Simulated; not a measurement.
# Ni2Ge: further runs on the relaxed cell

The task here is to estimate one member of a computed series from the others.

Method: DFT r2SCAN, scalar-relativistic, plane waves, PAW.

**The structure to begin with**

Symmetry: P6_3/mmc, No. 194, hexagonal system. The conventional cell has a = 3.978 Å, b = 3.978 Å, c = 5.037 Å, α = 90.00°, β = 90.00°, γ = 120.00°. Ni (site symmetry -6m2) is surrounded by 5 Ge at 2.30 to 2.52 Å and 6 Ni at 2.62 Å. Ni (site symmetry -3m) is surrounded by 8 Ni at 2.52 to 2.62 Å and 6 Ge at 2.62 Å. Around Ge (site symmetry -6m2) lie 11 Ni at 2.30 to 2.62 Å.

As a file:

```
CELL_PARAMETERS angstrom
3.97814 0.00000 0.00000
-1.98907 3.44517 0.00000
0.00000 0.00000 5.03738
ATOMIC_POSITIONS crystal
Ni 0.66667 0.33333 0.25000
Ni 0.33333 0.66667 0.75000
Ni 0.00000 0.00000 0.00000
Ni 0.00000 0.00000 0.50000
Ge 0.66667 0.33333 0.75000
Ge 0.33333 0.66667 0.25000
```

It goes back to an entry of the Materials Project, which need not be the stable form.

It is the result of an earlier relaxation at this level (volume 11.51 Å³/atom; gap on the mesh: none (metal)).

Set-up of the first run:

Input file input.yaml:

```yaml
crystal:
  lattice:
    - [3.9379545391, 0.0, 0.0]
    - [-1.9689772695, 3.4103686698, 0.0]
    - [0.0, 0.0, 4.9864895006]
  atoms:
    - { symbol: Ni, position: [0.6666666667, 0.3333333333, 0.25] }
    - { symbol: Ni, position: [0.3333333333, 0.6666666667, 0.75] }
    - { symbol: Ni, position: [0.0, 0.0, 0.0] }
    - { symbol: Ni, position: [0.0, 0.0, 0.5] }
    - { symbol: Ge, position: [0.6666666667, 0.3333333333, 0.75] }
    - { symbol: Ge, position: [0.3333333333, 0.6666666667, 0.25] }
basis:
  ecutwfc: 500
kpoints:
  mp_grid: { grid: [12, 12, 8] }
hamiltonian:
  xc: r2scan
scf:
  occupations: { method: gaussian, width: 0.1 }
output:
  forces: true
  stress: true
  eigenvalues: true
relax:
  adjacent_minimum: "off"
  f_tol: 0.01
  max_steps: 30
  cell: { stress_tol: 0.1, fix: [volume] }
```

Run with:

```bash
$ dft run input.yaml --threads 4 --pin off --max-ram 10240MiB --backend cpu --events-out ev --progress --plain --runs-dir out
```

Among the steps run: Volume × 0.97; Point at V/V0 = 1.03; Volume × 0.94; Point at V/V0 = 1.06.

One table of the session follows, with a row left open; its other results are not shown here.

```
volume (Å³/atom)  energy above the lowest point (meV/atom)  pressure (GPa)
          10.816                                      28.4           14.07
          11.161                                       6.7            6.42
          11.507                                       0.0            0.01
          11.852                                         ?               ?
          12.197                                      22.6           -9.83
```

Q: Estimate the row for volume (Å³/atom) = 11.852 from the others.

Worked estimate for «energy above the lowest point (meV/atom)». A straight line through the neighbours (11.507, 0.0) and (12.197, 22.6) gives 0.0 + (22.6 − 0.0) × (11.852 − 11.507) / (12.197 − 11.507) = 11.3; a parabola fitted to 3 rows on both sides gives 5.3.

The run gave: energy above the lowest point (meV/atom): 6.0; pressure (GPa): -5.35. In «energy above the lowest point (meV/atom)» the line misses by +5.3 and the parabola by -0.7.

Limits of these values: The final runs have no spin polarisation, so no magnetic state was tried and one may lie lower.

Wall times with 6 atoms in the input, where recorded: r2SCAN fixed-volume relaxation (4 runs), 98 s to 2.3 min each; r2SCAN cell relaxation, 2.1 min. They ran on 4 threads (processor not recorded). The times give a sense of scale, and aren't a controlled comparison. The program was a development build.
